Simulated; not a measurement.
# N₂ on a SrCl₂(111) slab cut from the Fm-3m phase: a probe moved over the surface at fixed height, part 2 of 4

A grid of calculations on N₂ on a SrCl₂(111) slab cut from the Fm-3m phase (6 atoms of substrate and one adsorbate in a 1 × 1 cell), to see where the energy is lowest and how it rises around there.

DFT PBE+D3(BJ), scalar-relativistic, plane waves, PAW.

### Step 5. Grid point (8/9, 2/9) of the map's two axes

File input.yaml:

```yaml
crystal:
  lattice:
    - [4.9195063098, 0.0, 0.0]
    - [-2.4597531549, 4.2604174384, 0.0]
    - [0.0, 0.0, 24.6067520264]
  atoms:
    - { symbol: Cl, position: [0.0, 0.0, 0.1625570086] }
    - { symbol: Sr, position: [0.6666666667, 0.3333333333, 0.20336654] }
    - { symbol: Cl, position: [0.3333333333, 0.6666666667, 0.2441760714] }
    - { symbol: Cl, position: [0.6666666667, 0.3333333333, 0.3245665311] }
    - { symbol: Sr, position: [0.3333333333, 0.6666666667, 0.3654342782] }
    - { symbol: Cl, position: [0.0, 0.0, 0.4107308439] }
    - { symbol: "N", position: [0.8888888889, 0.2222222222, 0.5489043012] }
    - { symbol: "N", position: [0.8888888889, 0.2222222222, 0.5936074786] }
basis:
  ecutwfc: 420
kpoints:
  mp_grid: { grid: [6, 6, 1] }
hamiltonian:
  xc: pbe
  dispersion: d3bj
scf:
  occupations: { method: gaussian, width: 0.05 }
output:
  forces: true
  eigenvalues: true
efield:
  axis: 3
  dipole_correction: true
  ramp_width: 0.04
```

The run is started by

```
> dft run input.yaml --threads 1 --pin off --max-ram 3072MiB --backend cpu --events-out ev --progress --plain --runs-dir out
```

Standard output:

```text
[... 37 lines left out ...]
SCF 1 converged in 8 iterations: F = -12190.093708 eV  dr2 = 2.83e-9
SCF converged after 8 iterations
Free energy (F): -12190.093708 eV
Harris-Foulkes:  -12190.093708 eV  (|F-HF|=3.33e-9)
Internal energy: -12190.093708 eV  (E = F + TS)
E sigma→0 (E₀):  -12190.093708 eV
Fermi energy:    -0.903989 eV
Dipole field:    D = -0.014260 V/Å  (p = -0.040643 e·Å, saw-weighted, corrected)
Work function:   Φ+ = 4.8238 eV   Φ− = 4.4729 eV
Levels:          The Fermi level and band energies are counted from a zero that moves with the ramp; work functions are not
--- Per-component energies (eV) ---
  E_band       = -709.781600
  E_kinetic    = 1384.788977
  E_local      = -21112.990719  (includes V_loc(G=0)·N_el)
  E_nonlocal   = 613.393248
  E_hartree    = 9736.605404
  E_xc         = -891.851130
  E_vxc        = -959.689482  (∫ρ·V_xc dr)
  E_paw        = -8281.339902  (= ΣΔE_a)
  E_vpaw       = -107.606669  (= ΣTr[D̂ρ^β])
  E_aug_tail   = 0.000535  (compensation charges beyond the density's cutoff)
  E_efield     = 0.000290  (sawtooth field / dipole correction)
  E_vefield    = -0.888576  (∫n·V_field dr)
  E_ewald      = 6362.332357
  E_disp       = -1.032769  (pairwise vdW)
  E_smearing   = -0.000000  (= −TS)
  E_closure    = -0.000000  (closes the sum)
  Σ components = -12190.093708   (vs F -12190.093708, Δ=0.00e0)
--- Forces (eV/Å), atoms counted from 1 ---
  atom   1  Cl     0.00000172    -0.00000311    -0.22503743
  atom   2  Sr    -0.00000748    -0.00000827     0.19284058
  atom   3  Cl     0.00004441    -0.00006306     0.03085478
  atom   4  Cl     0.00068926    -0.00087991    -0.00276957
  atom   5  Sr    -0.00350226     0.00009154     0.00961138
  atom   6  Cl     0.01858901    -0.01576318    -0.00053285
  atom   7  N     -0.02724654     0.02911412    -0.33332927
  atom   8  N      0.01142999    -0.01248581     0.32832691
  max |Σ_I F_I| component: 3.55e-5 eV/Å
--- Band table (eV; the first three rows and the last of 20) ---
  k-point 0: bands = ["-36.2999", "-36.2700", "-24.4864", "-18.5069", "-18.3430", "-18.2668", "-18.2668", "-18.2304", "-18.2301", "-16.3625", "-16.1013", "-15.6370", "-15.4835", "-9.7982", "-7.8707", "-7.8647", "-6.5747", "-5.2174", "-5.2172", "-5.1402", "-4.7909", "-4.7900", "-4.5282", "-3.9035", "-3.9029", "-3.8963", "-3.6430", "-3.6350", "-3.6296", "1.8177", "1.8354", "1.8558", "2.4359", "2.9507", "2.9528", "3.2104", "3.2968"]
  k-point 1: bands = ["-36.2993", "-36.2695", "-24.4860", "-18.4965", "-18.3623", "-18.3087", "-18.2796", "-18.2711", "-18.2340", "-16.2644", "-16.0316", "-15.6691", "-15.4997", "-9.7947", "-7.8871", "-7.8703", "-6.5620", "-5.2598", "-5.1884", "-5.1523", "-4.7503", "-4.7020", "-4.6251", "-4.0377", "-3.9671", "-3.8248", "-3.6547", "-3.6383", "-3.5315", "1.7483", "1.8300", "2.2024", "2.6326", "3.0280", "3.1179", "3.1214", "3.4434"]
  k-point 2: bands = ["-36.2982", "-36.2685", "-24.4852", "-18.5079", "-18.4414", "-18.3542", "-18.3140", "-18.2796", "-18.2416", "-16.1110", "-15.9615", "-15.6805", "-15.4949", "-9.7876", "-7.9223", "-7.8788", "-6.5381", "-5.5300", "-5.1509", "-5.1262", "-4.7942", "-4.6041", "-4.5085", "-4.0828", "-4.0715", "-3.7345", "-3.7219", "-3.6245", "-3.3887", "1.6170", "1.8040", "2.6132", "2.9279", "3.1148", "3.1969", "3.4561", "3.8339"]
  k-point 19: bands = ["-36.2977", "-36.2680", "-24.4847", "-18.5402", "-18.4783", "-18.3474", "-18.3249", "-18.2838", "-18.2457", "-16.0634", "-15.9693", "-15.6456", "-15.4692", "-9.7842", "-7.9354", "-7.8870", "-6.5265", "-5.7033", "-5.1195", "-5.0932", "-4.9087", "-4.5398", "-4.3989", "-4.1090", "-3.9122", "-3.8473", "-3.8027", "-3.5152", "-3.3694", "1.5855", "1.7863", "2.5055", "3.0565", "3.2530", "3.5506", "3.5877", "3.9705"]
```

Wall time 36 s (1 thread of Arm Neoverse V2, shared host); peak memory 0.69 GiB.

From the log: gap on the mesh 4.91 eV; ionisation potential 7.28 eV (top face), 6.93 eV (bottom face); electron affinity 2.37 eV (top face), 2.02 eV (bottom face); dipole along +c -0.041 e·Å per cell.

### Step 6. The run at (4/9, 8/9) of the map's two axes

input.yaml, as its differences from that of step 5:

```diff
@@ -12,4 +12,4 @@
     - { symbol: Cl, position: [0.0, 0.0, 0.4107308439] }
-    - { symbol: "N", position: [0.8888888889, 0.2222222222, 0.5489043012] }
-    - { symbol: "N", position: [0.8888888889, 0.2222222222, 0.5936074786] }
+    - { symbol: "N", position: [0.4444444444, 0.8888888889, 0.5489043012] }
+    - { symbol: "N", position: [0.4444444444, 0.8888888889, 0.5936074786] }
 basis:
```

The run is started by

```
> dft run input.yaml --threads 1 --pin off --max-ram 3072MiB --backend cpu --events-out ev --progress --plain --runs-dir out
```

Standard output, shortened:

```text
[...]
SCF converged after 8 iterations
Free energy (F): -12190.113152 eV
[...]
E sigma→0 (E₀):  -12190.113152 eV
Fermi energy:    -0.922160 eV
Dipole field:    D = -0.012910 V/Å  (p = -0.036794 e·Å, saw-weighted, corrected)
Work function:   Φ+ = 4.8167 eV   Φ− = 4.4990 eV
Levels:          The Fermi level and band energies are counted from a zero that moves with the ramp; work functions are not
[...]
  atom   2  Sr     0.00000000     0.00002326     0.19265343
  atom   3  Cl     0.00000000     0.00005426     0.03021601
  atom   4  Cl     0.00000000     0.00052805    -0.00305777
  atom   5  Sr     0.00000000     0.00630802     0.02995076
  atom   6  Cl     0.00000000     0.00221871     0.02610659
  atom   7  N      0.00000000    -0.01764124    -0.34968256
  atom   8  N      0.00000000     0.00850611     0.29883667
[...]
--- Band table (eV; the first three rows and the last of 13) ---
[...]
```

Wall time 24 s (1 thread of Arm Neoverse V2, shared host); peak memory 0.62 GiB.

Read from this run: gap on the mesh 4.88 eV; ionisation potential 7.26 eV (top face), 6.94 eV (bottom face); electron affinity 2.38 eV (top face), 2.06 eV (bottom face); dipole along +c -0.037 e·Å per cell.

### Step 7. Variant: xc revpbe, ecutwfc left out

input.yaml, as its differences from that of step 6:

```diff
@@ -14,4 +14,2 @@
     - { symbol: "N", position: [0.4444444444, 0.8888888889, 0.5936074786] }
-basis:
-  ecutwfc: 420
 kpoints:
@@ -19,3 +17,3 @@
 hamiltonian:
-  xc: pbe
+  xc: revpbe
   dispersion: d3bj
```

The run is started by

```
> dft run input.yaml --threads 1 --pin off --max-ram 3072MiB --backend cpu --events-out ev --progress --plain --runs-dir out
```

Standard output:

```text
Warning: RAYON_NUM_THREADS=1 ignored (pool sized by the plan → 1); use --threads N
[... 5 set-up lines as earlier in the session ...]
Functional definition: revPBE
  parameter kappa = 1.245
[... 3 set-up lines as earlier in the session ...]
Crystal: 8 atoms, lattice volume = 515.737 Å³
Basis set: ecut = 420 eV, 10121 PW (Γ), exchange–correlation on 72×72×360 points (8 copies of the dense FFT grid, shifted against one another)
Bands: 37, of which v1, the nominal top of the filled ones, is band 29 counted from 1 (28 counted from 0)
[... 2 set-up lines as earlier in the session ...]
k-points: 13 of 36 (time reversal used)
[... 4 set-up lines as earlier in the session ...]
PAW frozen core: Cl, regenerated for the run's functional, and the local potential with it (the file was generated under x = pbe(κ = 0.804, μ = 0.2195149727645171), c = pbe(β = 0.06672455060314922))
PAW frozen core: Sr, regenerated for the run's functional, and the local potential with it (the file was generated under x = pbe(κ = 0.804, μ = 0.2195149727645171), c = pbe(β = 0.06672455060314922))
PAW frozen core: N, regenerated for the run's functional, and the local potential with it (the file was generated under x = pbe(κ = 0.804, μ = 0.2195149727645171), c = pbe(β = 0.06672455060314922))
[... 5 set-up lines as earlier in the session ...]
Functional: x = revpbe(κ = 1.245, μ = 0.2195149727645171), c = pbe(β = 0.06672455060314922)
SCF iter   1: F=—  HF=-12214.152385 eV  |F-HF|=—  |Δ(HF+E_count)|=         —  Δρ=2.59e-3  dr2=5.68e-2  ethr=1.77e-3  p=-0.162 e·Å  D=-5.69e-2 V/Å  ΔV_dip=1.40 eV  dr2_dipole=8.32e-3  V_vac-E_F(+/−)=5.51/4.11 eV  ⟨swp⟩=15.2  Hψ=3673  notcnv=0
efield: sawtooth ramp at fractional position 0.8581 (placed from the atoms, in the widest stretch of the axis that holds none; the zero of the levels goes with the place), width 0.0400; the density the first Hamiltonian is built on has a dipole p = -0.162 e·Å; the dipole correction subtracts the counter field D = -5.69e-2 V/Å, which shifts the + side's vacuum level by +1.40 eV against the − side's; the planar-averaged density in the ramp window peaks in size at 5.0e-5 e/Å³
preconditioner: auto → Resta (q_TF=auto, 1.896 Å⁻¹)  ε∞=1.8  [insulator: Δε(μ)=5.329 eV  Ē_g=12.988 eV  σ=0.050 eV  W_gap=1.00  n_scr=68 (ndim 8)  ℏωp=11.8 eV  f_vac=0.575  D(μ)=0.00/eV (n_scr^D=0)  ε∞_Penn≈1.8  vacuum switching on, ρ_ref=1.2e-2 e/Å³]
SCF iter   2: F=—  HF=-12214.143021 eV  |F-HF|=—  |Δ(HF+E_count)|=   9.36e-3  Δρ=1.15e-3  dr2=9.90e-3  ethr=9.79e-5  p=-0.087 e·Å  D=-3.04e-2 V/Å  ΔV_dip=0.75 eV  dr2_dipole=7.13e-4  V_vac-E_F(+/−)=4.92/4.17 eV  ⟨swp⟩=3.5  Hψ=960  notcnv=0  defer=20
SCF iter   3: F=—  HF=-12214.141276 eV  |F-HF|=—  |Δ(HF+E_count)|=   1.75e-3  Δρ=7.14e-4  dr2=2.84e-3  ethr=1.71e-5  p=-0.053 e·Å  D=-1.86e-2 V/Å  ΔV_dip=0.46 eV  dr2_dipole=2.71e-4  V_vac-E_F(+/−)=4.79/4.34 eV  ⟨swp⟩=3.2  Hψ=1034  notcnv=0  defer=24
SCF iter   4: F=—  HF=-12214.141244 eV  |F-HF|=—  |Δ(HF+E_count)|=   3.15e-5  Δρ=6.30e-4  dr2=2.50e-3  ethr=4.90e-6  p=-0.037 e·Å  D=-1.29e-2 V/Å  ΔV_dip=0.32 eV  dr2_dipole=2.75e-5  V_vac-E_F(+/−)=4.72/4.40 eV  ⟨swp⟩=2.0  Hψ=854  notcnv=0  defer=24
SCF iter   5: F=—  HF=-12214.140867 eV  |F-HF|=—  |Δ(HF+E_count)|=   3.77e-4  Δρ=2.12e-4  dr2=2.84e-4  ethr=4.30e-6  p=-0.036 e·Å  D=-1.27e-2 V/Å  ΔV_dip=0.31 eV  dr2_dipole=9.79e-6  V_vac-E_F(+/−)=4.72/4.41 eV  ⟨swp⟩=2.0  Hψ=650  notcnv=0  defer=24
SCF iter   6: F=—  HF=-12214.140827 eV  |F-HF|=—  |Δ(HF+E_count)|=   3.93e-5  Δρ=5.72e-5  dr2=1.97e-5  ethr=4.89e-7  p=-0.037 e·Å  D=-1.29e-2 V/Å  ΔV_dip=0.32 eV  dr2_dipole=3.49e-7  V_vac-E_F(+/−)=4.72/4.41 eV  ⟨swp⟩=2.0  Hψ=650  notcnv=0  defer=24
SCF iter   7: F=—  HF=-12214.140730 eV  |F-HF|=—  |Δ(HF+E_count)|=   9.69e-5  Δρ=9.05e-6  dr2=4.35e-7  ethr=3.40e-8  p=-0.037 e·Å  D=-1.29e-2 V/Å  ΔV_dip=0.32 eV  dr2_dipole=1.87e-8  V_vac-E_F(+/−)=4.72/4.41 eV  ⟨swp⟩=2.0  Hψ=679  notcnv=0  defer=24
SCF iter   8: F=-12214.140731 eV  HF=-12214.140731 eV  |F-HF|=8.02e-9  |Δ(HF+E_count)|=   1.67e-7  Δρ=1.44e-6  dr2=1.14e-8  ethr=1.72e-10  p=-0.037 e·Å  D=-1.29e-2 V/Å  ΔV_dip=0.32 eV  dr2_dipole=2.33e-10  V_vac-E_F(+/−)=4.72/4.41 eV  ⟨swp⟩=19.1  Hψ=2868  notcnv=0
SCF 1 converged in 8 iterations: F = -12214.140731 eV  dr2 = 1.14e-8
SCF converged after 8 iterations
Free energy (F): -12214.140731 eV
Harris-Foulkes:  -12214.140731 eV  (|F-HF|=8.02e-9)
Internal energy: -12214.140731 eV  (E = F + TS)
E sigma→0 (E₀):  -12214.140731 eV
Fermi energy:    -0.828413 eV
Dipole field:    D = -0.012901 V/Å  (p = -0.036771 e·Å, saw-weighted, corrected)
Work function:   Φ+ = 4.7248 eV   Φ− = 4.4073 eV
Levels:          The Fermi level and band energies are counted from a zero that moves with the ramp; work functions are not
--- Per-component energies (eV) ---
  E_band       = -705.531368
  E_kinetic    = 1386.468993
  E_local      = -21108.727761  (includes V_loc(G=0)·N_el)
  E_nonlocal   = 609.021580
  E_hartree    = 9737.204837
  E_xc         = -895.491630
  E_vxc        = -961.540979  (∫ρ·V_xc dr)
  E_paw        = -8301.357202  (= ΣΔE_a)
  E_vpaw       = -104.360350  (= ΣTr[D̂ρ^β])
  E_aug_tail   = 0.000528  (compensation charges beyond the density's cutoff)
  E_efield     = 0.000237  (sawtooth field / dipole correction)
  E_vefield    = -0.803964  (∫n·V_field dr)
  E_ewald      = 6360.937572
  E_disp       = -1.949611  (pairwise vdW)
  E_core_change = -0.248274  (= ΣΔE_core)
  E_smearing   = -0.000000  (= −TS)
  E_closure    = 0.000000  (closes the sum)
  Σ components = -12214.140731   (vs F -12214.140731, Δ=0.00e0)
--- Forces (eV/Å), atoms counted from 1 ---
  atom   1  Cl     0.00000000     0.00000391    -0.29048672
  atom   2  Sr     0.00000000     0.00002325     0.16869172
  atom   3  Cl     0.00000000     0.00005780     0.04808186
  atom   4  Cl     0.00000000     0.00056588    -0.01795593
  atom   5  Sr     0.00000000     0.00682416     0.06049422
  atom   6  Cl     0.00000000     0.00297676     0.08441434
  atom   7  N      0.00000000    -0.01901545    -0.77589327
  atom   8  N      0.00000000     0.00856398     0.72265222
  max |Σ_I F_I| component: 1.55e-6 eV/Å
--- Band table (eV; the first three rows and the last of 13) ---
  k-point 0: bands = ["-36.2543", "-36.2224", "-24.5086", "-18.4512", "-18.2923", "-18.2160", "-18.2160", "-18.1784", "-18.1781", "-16.2671", "-16.0059", "-15.5459", "-15.3897", "-9.8470", "-7.8272", "-7.8213", "-6.5611", "-5.1027", "-5.1024", "-5.0240", "-4.6765", "-4.6756", "-4.4120", "-3.8023", "-3.8008", "-3.7878", "-3.5408", "-3.5367", "-3.5349", "1.8899", "1.9019", "2.1039", "2.6999", "3.1676", "3.1707", "3.2019", "3.5193"]
  k-point 1: bands = ["-36.2537", "-36.2219", "-24.5081", "-18.4409", "-18.3098", "-18.2567", "-18.2262", "-18.2201", "-18.1821", "-16.1721", "-15.9390", "-15.5773", "-15.4054", "-9.8436", "-7.8450", "-7.8253", "-6.5488", "-5.1399", "-5.0735", "-5.0360", "-4.6333", "-4.5891", "-4.5092", "-3.9287", "-3.8631", "-3.7221", "-3.5555", "-3.5387", "-3.4368", "1.8077", "1.8898", "2.4379", "2.9103", "3.2365", "3.3398", "3.3555", "3.4734"]
  k-point 2: bands = ["-36.2526", "-36.2209", "-24.5073", "-18.4496", "-18.3847", "-18.3006", "-18.2634", "-18.2283", "-18.1895", "-16.0219", "-15.8714", "-15.5898", "-15.4011", "-9.8368", "-7.8799", "-7.8334", "-6.5254", "-5.3984", "-5.0327", "-5.0115", "-4.6762", "-4.4848", "-4.3997", "-3.9732", "-3.9648", "-3.6339", "-3.6231", "-3.5243", "-3.2978", "1.6738", "1.8656", "2.8767", "3.1191", "3.3514", "3.4871", "3.6746", "4.0118"]
  k-point 12: bands = ["-36.2521", "-36.2204", "-24.5069", "-18.4477", "-18.4020", "-18.3068", "-18.2787", "-18.2494", "-18.2206", "-15.9526", "-15.8680", "-15.5707", "-15.3840", "-9.8336", "-7.8826", "-7.8516", "-6.5148", "-5.4495", "-5.1442", "-5.0660", "-4.7298", "-4.4534", "-4.2861", "-3.9204", "-3.8795", "-3.7478", "-3.5795", "-3.4408", "-3.3024", "1.6768", "1.8039", "3.0308", "3.2916", "3.4074", "3.6618", "3.7814", "4.0878"]
```

Run time: 24 s. Hardware: 1 thread of Arm Neoverse V2, shared host; peak memory 0.63 GiB.

| run | ending | energy change | gap (eV) | force (eV/Å) | cycles | time |
| --- | --- | --- | --- | --- | --- | --- |
| step 6 | converged | - | 4.88 | 0.35 | 8 | 24 s |
| variant | converged | not comparable | 4.89 | 0.78 | 8 | 24 s |

A change of functional puts the total energy on another scale; the largest force goes from 0.35 to 0.78 eV/Å.

### Step 8. Grid point (2/9, 1/9) of the map's two axes

input.yaml, as its differences from that of step 6:

```diff
@@ -12,4 +12,4 @@
     - { symbol: Cl, position: [0.0, 0.0, 0.4107308439] }
-    - { symbol: "N", position: [0.4444444444, 0.8888888889, 0.5489043012] }
-    - { symbol: "N", position: [0.4444444444, 0.8888888889, 0.5936074786] }
+    - { symbol: "N", position: [0.2222222222, 0.1111111111, 0.5489043012] }
+    - { symbol: "N", position: [0.2222222222, 0.1111111111, 0.5936074786] }
 basis:
```

The run is started by

```
> dft run input.yaml --threads 1 --pin off --max-ram 3072MiB --backend cpu --events-out ev --progress --plain --runs-dir out
```

Standard output, shortened:

```text
[...]
SCF converged after 8 iterations
Free energy (F): -12190.080348 eV
[...]
E sigma→0 (E₀):  -12190.080348 eV
Fermi energy:    -0.894030 eV
Dipole field:    D = -0.014070 V/Å  (p = -0.040100 e·Å, saw-weighted, corrected)
Work function:   Φ+ = 4.8141 eV   Φ− = 4.4679 eV
Levels:          The Fermi level and band energies are counted from a zero that moves with the ramp; work functions are not
[...]
  atom   2  Sr    -0.00000422    -0.00000244     0.19283616
  atom   3  Cl    -0.00008461    -0.00004885     0.03105776
  atom   4  Cl    -0.00117602    -0.00067897    -0.00196834
  atom   5  Sr     0.00207002     0.00119512     0.00102133
  atom   6  Cl    -0.02520876    -0.01455428    -0.03316949
  atom   7  N      0.04056371     0.02341947    -0.30851520
  atom   8  N     -0.01615386    -0.00932643     0.34376381
[...]
--- Band table (eV; the first three rows and the last of 13) ---
[...]
```

Run time: 24 s. Hardware: 1 thread of Arm Neoverse V2, shared host; peak memory 0.63 GiB.

This gives gap on the mesh 4.91 eV; ionisation potential 7.27 eV (top face), 6.92 eV (bottom face); electron affinity 2.36 eV (top face), 2.01 eV (bottom face); dipole along +c -0.040 e·Å per cell.

(Part 2 of 4 ends here.)
